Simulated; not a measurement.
# AsF (quintet): correlated methods under varied settings, part 2 of 2

Gaussian basis; the settings change from run to run. The steps go on from the part before.

### 6 CCSD/cc-pVDZ

in.yaml reads:

```yaml
crystal:
  periodic: [false, false, false]
  atoms:
    - {symbol: F, position_ang: [0.000000, 0.000000, 0.000000]}
    - {symbol: As, position_ang: [0.000000, 0.000000, 1.741200]}
basis:
  gaussian: {orbitals: cc-pVDZ}
magnetization: {spin_polarized: false, initial_magnetization: 4}
hamiltonian: {xc: {name: PBE}}
correlation: {method: ccsd, electrons: outside_noble_gas}
output: {forces: true}
```

The run is started by

```bash
dft run in.yaml --threads 1 --pin off --events-out ev --progress --plain --max-ram 2393MiB
```

What it wrote:

```text
Functional definition: PBE
  name "PBE"
  cite "Perdew, Burke & Ernzerhof, Phys. Rev. Lett. 77, 3865 (1996) doi:10.1103/PhysRevLett.77.3865"
  parent pbe
  parameter kappa = 0.804
  parameter beta = 0.06672455060314922
  exchange = pbe_x(kappa = kappa, mu = beta*pi^2/3)
  correlation = pbe_c(beta = beta)
458 factors; integrals over basis functions are off by at most 8.4e-4 eV
mean field evaluation 1: about -63537.1584 eV, gradient 1.4e1 eV
mean field evaluation 2: about -63537.1545 eV, gradient 1.4e1 eV
mean field evaluation 4: about -63537.0480 eV, gradient 1.2e1 eV
mean field evaluation 8: about -63534.3750 eV, gradient 2.2e1 eV
mean field evaluation 16: about -63537.5293 eV, gradient 9.7e-7 eV
mean field evaluation 32: about -63537.5280 eV, gradient 5.7e-1 eV
mean field -63537.52934096 eV, -2334.9611359961 hartree, gradient 5.1e-6 eV, S^2 6.000000; 5 other end points of the search recorded, 0 dependent functions left out
mean field evaluation 64: about -63494.4015 eV, gradient 4.4e-3 eV
mean field evaluation 96: about -63493.5053 eV, gradient 9.4e-5 eV
15 core orbitals not correlated: weight in the atoms' cores, before any rotation towards them, 0.997 or more for the frozen orbitals, at most 0.003 for the correlated occupied ones
reference -63493.45120743 eV, -2333.3412944661 hartree; 8, 4 occupied and 18, 22 virtual orbitals, 458 factors
second order -6.87519211 eV of doubles, -0.50533976 eV of singles
cycle   1  -7.03943180 eV  change    3.3e-1 eV  update   8.1e-2
cycle   2  -7.25581326 eV  change   -2.2e-1 eV  update   3.4e-2
cycle   3  -7.30300196 eV  change   -4.7e-2 eV  update   5.6e-3
cycle   4  -7.30501506 eV  change   -2.0e-3 eV  update   1.8e-3
cycle   5  -7.30594480 eV  change   -9.3e-4 eV  update   5.9e-4
cycle   6  -7.30584808 eV  change    9.7e-5 eV  update   2.1e-4
cycle   7  -7.30580661 eV  change    4.1e-5 eV  update   9.5e-5
cycle   8  -7.30580699 eV  change   -3.8e-7 eV  update   3.9e-5
cycle   9  -7.30579272 eV  change    1.4e-5 eV  update   1.6e-5
cycle  10  -7.30578668 eV  change    6.0e-6 eV  update   5.1e-6
cycle  11  -7.30578677 eV  change   -9.2e-8 eV  update   2.2e-6
cycle  12  -7.30578492 eV  change    1.9e-6 eV  update   8.7e-7
cycle  13  -7.30578543 eV  change   -5.1e-7 eV  update   3.0e-7
the calculation of the forces begins
Total energy: -63500.75699286 eV, -2333.6097771285 hartree
Atom 0 at     0.000000     0.000000     0.000000 Å, force    -0.000000    -0.000000    -8.189897 eV/Å
Atom 1 at     0.000000     0.000000     1.741200 Å, force     0.000000    -0.000000     8.189897 eV/Å
Dipole moment:    -0.000000     0.000000     0.202809 e Å
```

Run time: 6 s. Hardware: 1 thread of Arm Neoverse V1, shared host.

From the report: correlation -7.3058 eV; T1 0.022; largest double amplitude 0.05. The orbitals are Kohn-Sham ones, so correlation energy and T1 don't compare with those on Hartree-Fock orbitals.

### 7 CASSCF(6,7)/6-31G

in.yaml reads:

```yaml
crystal:
  periodic: [false, false, false]
  atoms:
    - {symbol: F, position_ang: [0.000000, 0.000000, 0.000000]}
    - {symbol: As, position_ang: [0.000000, 0.000000, 1.741200]}
basis:
  gaussian: {orbitals: 6-31G}
magnetization: {spin_polarized: false, initial_magnetization: 4}
correlation: {active_space: {window: {electrons: 6, orbitals: 7}}}
output: {forces: true}
```

Same command.

What it wrote:

```text
Functional definition: HF
  name "HF"
  cite "Fock, Z. Phys. 61, 126 (1930) doi:10.1007/BF01340294"
  parent pbe
  exchange = exact_x
  correlation = 0
332 factors; integrals over basis functions are off by at most 5.9e-4 eV
mean field evaluation 1: about -63483.4188 eV, gradient 1.6e1 eV
mean field evaluation 2: about -63483.4483 eV, gradient 1.6e1 eV
mean field evaluation 4: about -63484.9892 eV, gradient 2.0e0 eV
mean field evaluation 8: about -63485.0469 eV, gradient 1.0e0 eV
mean field evaluation 16: about -63485.0683 eV, gradient 2.0e-6 eV
mean field evaluation 32: about -63484.7536 eV, gradient 7.6e0 eV
mean field evaluation 64: about -63483.4458 eV, gradient 1.7e1 eV
mean field -63485.06825861 eV, -2333.0332267791 hartree, gradient 2.0e-6 eV, S^2 6.000000; 9 other end points of the search recorded, 0 dependent functions left out
reference -63485.06825861 eV, -2333.0332267791 hartree; 23, 19 occupied and 15, 19 virtual orbitals, 332 factors
state -63485.61042332 eV, -2333.0531509649 hartree
the calculation of the forces begins
Total energy: -63485.61042332 eV, -2333.0531509649 hartree
Atom 0 at     0.000000     0.000000     0.000000 Å, force    -0.000000     0.000000   -11.422573 eV/Å
Atom 1 at     0.000000     0.000000     1.741200 Å, force     0.000000    -0.000000    11.422573 eV/Å
Dipole moment:    -0.001234     0.000563     0.238699 e Å
```

Wall time 7.5 s (1 thread of Arm Neoverse V1, shared host).

From the report: 147 determinants; active occupations 1.99, 1.00, 1.00, 1.00, 1.00, 0.01, 0.00.

### 8 MP2 on UHF/STO-3G

in.yaml reads:

```yaml
crystal:
  periodic: [false, false, false]
  atoms:
    - {symbol: F, position_ang: [0.000000, 0.000000, 0.000000]}
    - {symbol: As, position_ang: [0.000000, 0.000000, 1.741200]}
basis:
  gaussian: {orbitals: STO-3G}
magnetization: {spin_polarized: true, initial_magnetization: 4}
correlation: {method: mp2, electrons: all}
output: {forces: true}
```

The command is unchanged.

What it wrote:

```text
Functional definition: HF
  name "HF"
  cite "Fock, Z. Phys. 61, 126 (1930) doi:10.1007/BF01340294"
  parent pbe
  exchange = exact_x
  correlation = 0
246 factors; integrals over basis functions are off by at most 3.1e-5 eV
mean field evaluation 1: about -62774.4089 eV, gradient 1.7e1 eV
mean field evaluation 2: about -62774.5453 eV, gradient 1.7e1 eV
mean field evaluation 4: about -62777.8947 eV, gradient 2.9e-1 eV
mean field evaluation 8: about -62777.8944 eV, gradient 2.2e-6 eV
mean field evaluation 16: about -62777.8944 eV, gradient 1.9e-6 eV
mean field evaluation 32: about -62777.8933 eV, gradient 6.6e-2 eV
mean field -62777.89435861 eV, -2307.0450652936 hartree, gradient 9.7e-6 eV, S^2 6.000000; 5 other end points of the search recorded, 0 dependent functions left out
reference -62777.89435861 eV, -2307.0450652936 hartree; 23, 19 occupied and 0, 4 virtual orbitals, 246 factors
second order -0.01872530 eV of doubles, -0.00000000 eV of singles
the calculation of the forces begins
Total energy: -62777.91308390 eV, -2307.0457534355 hartree
Atom 0 at     0.000000     0.000000     0.000000 Å, force     0.000000    -0.000000   -17.295611 eV/Å
Atom 1 at     0.000000     0.000000     1.741200 Å, force    -0.000000     0.000000    17.295611 eV/Å
Dipole moment:     0.000000    -0.000000    -0.551990 e Å
```

It took 0.36 s on 1 thread of Arm Neoverse V1, shared host.

From the report: ⟨S²⟩ of the determinant 6.000 (pure quintet: 6.00).

### 9 HF (UHF)/cc-pVDZ

in.yaml reads:

```yaml
crystal:
  periodic: [false, false, false]
  atoms:
    - {symbol: F, position_ang: [0.000000, 0.000000, 0.000000]}
    - {symbol: As, position_ang: [0.000000, 0.000000, 1.741200]}
basis:
  gaussian: {orbitals: cc-pVDZ}
magnetization: {spin_polarized: true, initial_magnetization: 4}
hamiltonian: {xc: hf}
output: {forces: true, orbitals: {seedname: orbitals}}
```

Same command.

What it wrote:

```text
Functional definition: HF
  name "HF"
  cite "Fock, Z. Phys. 61, 126 (1930) doi:10.1007/BF01340294"
  parent pbe
  exchange = exact_x
  correlation = 0
458 factors; integrals over basis functions are off by at most 8.4e-4 eV
mean field evaluation 1: about -63492.8868 eV, gradient 1.0e1 eV
mean field evaluation 2: about -63493.0599 eV, gradient 1.0e1 eV
mean field evaluation 4: about -63494.2913 eV, gradient 2.6e0 eV
mean field evaluation 8: about -63494.3980 eV, gradient 2.7e-1 eV
mean field evaluation 16: about -63494.4015 eV, gradient 1.5e-5 eV
mean field evaluation 32: about -63493.7270 eV, gradient 9.7e0 eV
mean field -63494.40147292 eV, -2333.3762160789 hartree, gradient 1.5e-5 eV, S^2 6.014003; 2 other end points of the search recorded, 0 dependent functions left out
the calculation of the forces begins
reference -63494.40147292 eV, -2333.3762160789 hartree; 23, 19 occupied and 18, 22 virtual orbitals, 458 factors
Total energy: -63494.40147292 eV, -2333.3762160789 hartree
Atom 0 at     0.000000     0.000000     0.000000 Å, force     0.000000     0.000000    -8.491837 eV/Å
Atom 1 at     0.000000     0.000000     1.741200 Å, force    -0.000000    -0.000000     8.491837 eV/Å
Dipole moment:     0.000000     0.000000     0.250771 e Å
```

Run time: 0.99 s. Hardware: 1 thread of Arm Neoverse V1, shared host.

From the report: ⟨S²⟩ of the determinant 6.014 (pure quintet: 6.00).

### 10 CCSD(T) on UHF/cc-pVDZ

Edit in.yaml of step 9 so:

```diff
@@ -8,3 +8,3 @@
 magnetization: {spin_polarized: true, initial_magnetization: 4}
-hamiltonian: {xc: hf}
-output: {forces: true, orbitals: {seedname: orbitals}}
+correlation: {method: ccsd_t, electrons: all}
+output: {forces: true}
```

Launched as before.

What it wrote:

```text
Functional definition: HF
  name "HF"
  cite "Fock, Z. Phys. 61, 126 (1930) doi:10.1007/BF01340294"
  parent pbe
  exchange = exact_x
  correlation = 0
458 factors; integrals over basis functions are off by at most 8.4e-4 eV
mean field evaluation 1: about -63492.8868 eV, gradient 1.0e1 eV
mean field evaluation 2: about -63493.0599 eV, gradient 1.0e1 eV
mean field evaluation 4: about -63494.2913 eV, gradient 2.6e0 eV
mean field evaluation 8: about -63494.3980 eV, gradient 2.7e-1 eV
mean field evaluation 16: about -63494.4015 eV, gradient 6.9e-6 eV
mean field evaluation 32: about -63493.5053 eV, gradient 4.6e-4 eV
mean field evaluation 64: about -63493.5050 eV, gradient 2.3e-1 eV
mean field evaluation 96: about -63493.1270 eV, gradient 9.5e0 eV
mean field evaluation 128: about -63493.3579 eV, gradient 3.6e0 eV
mean field -63494.40147292 eV, -2333.3762160789 hartree, gradient 6.9e-6 eV, S^2 6.014003; 5 other end points of the search recorded, 0 dependent functions left out
determinant -63494.40147292 eV, -2333.3762160789 hartree, with singles and doubles -63501.71443637 eV, -2333.6449625287 hartree
determinant -63493.50532825 eV, -2333.3432833696 hartree, with singles and doubles -63500.38751819 eV, -2333.5961991849 hartree
reference -63494.40147292 eV, -2333.3762160789 hartree; 23, 19 occupied and 18, 22 virtual orbitals, 458 factors
second order -6.93553247 eV of doubles, -0.00000000 eV of singles
cycle   1  -7.31265719 eV  change    3.1e-4 eV  update   7.6e-4
cycle   2  -7.31316506 eV  change   -5.1e-4 eV  update   5.0e-4
cycle   3  -7.31285578 eV  change    3.1e-4 eV  update   1.8e-4
cycle   4  -7.31293162 eV  change   -7.6e-5 eV  update   7.5e-5
cycle   5  -7.31303029 eV  change   -9.9e-5 eV  update   3.1e-5
cycle   6  -7.31304375 eV  change   -1.3e-5 eV  update   1.6e-5
cycle   7  -7.31302307 eV  change    2.1e-5 eV  update   6.2e-6
cycle   8  -7.31301956 eV  change    3.5e-6 eV  update   1.9e-6
cycle   9  -7.31301925 eV  change    3.1e-7 eV  update   5.5e-7
perturbative correction -0.14456937 eV, -0.0053128263 hartree
the calculation of the forces begins
Total energy: -63501.85906155 eV, -2333.6502774058 hartree
Atom 0 at     0.000000     0.000000     0.000000 Å, force    -0.000000    -0.000000    -8.050833 eV/Å
Atom 1 at     0.000000     0.000000     1.741200 Å, force    -0.000000    -0.000000     8.050833 eV/Å
Dipole moment:     0.000000     0.000000     0.191258 e Å
```

It took 22 s on 1 thread of Arm Neoverse V1, shared host; peak memory 0.25 GiB.

From the report: ⟨S²⟩ of the determinant 6.014 (pure quintet: 6.00); correlation -7.4576 eV; T1 0.010; largest double amplitude 0.05.

### 11 All runs side by side

```tsv
level	correlated	functions	energy (eV)	time
MP2 on UHF/def2-SVP	valence	46	-63494.7894	2.2 s
CCSD(T)/cc-pVDZ (on PBE0 orbitals, relativity set)	outside noble gas	41	-64031.1961	4.1 s
CASSCF(12,9)/cc-pVDZ		41	-63494.9474	8 s
CCSD(T) on ROHF/6-31G* (beside a point charge)	outside noble gas	50	-63493.7989	7.5 s
CCSD/cc-pVDZ (on PBE orbitals)	outside noble gas	41	-63500.7570	6 s
CASSCF(6,7)/6-31G		38	-63485.6104	7.5 s
MP2 on UHF/STO-3G	all	23	-62777.9131	0.36 s
HF (UHF)/cc-pVDZ		41	-63494.4015	0.99 s
CCSD(T) on UHF/cc-pVDZ	all	41	-63501.8591	22 s
```

### 12 Outcome

The summary covers parts 1 to 2.

| quantity | value |
| --- | --- |
| runs | 9 |
| quickest | MP2 on UHF/STO-3G, 0.36 s |
| slowest | CCSD(T) on UHF/cc-pVDZ, 22 s |

Total energies in different bases, with other cores or another treatment of relativity can't be set against each other. «valence» and «outside noble gas» are the program's key words; the logs give how many orbitals each freezes, and for Ga to Kr the 3d shell needn't follow the word's plain sense. CCSD(T) on UHF/cc-pVDZ took 60 times as long as MP2 on UHF/STO-3G; the jobs differ in more than the method.
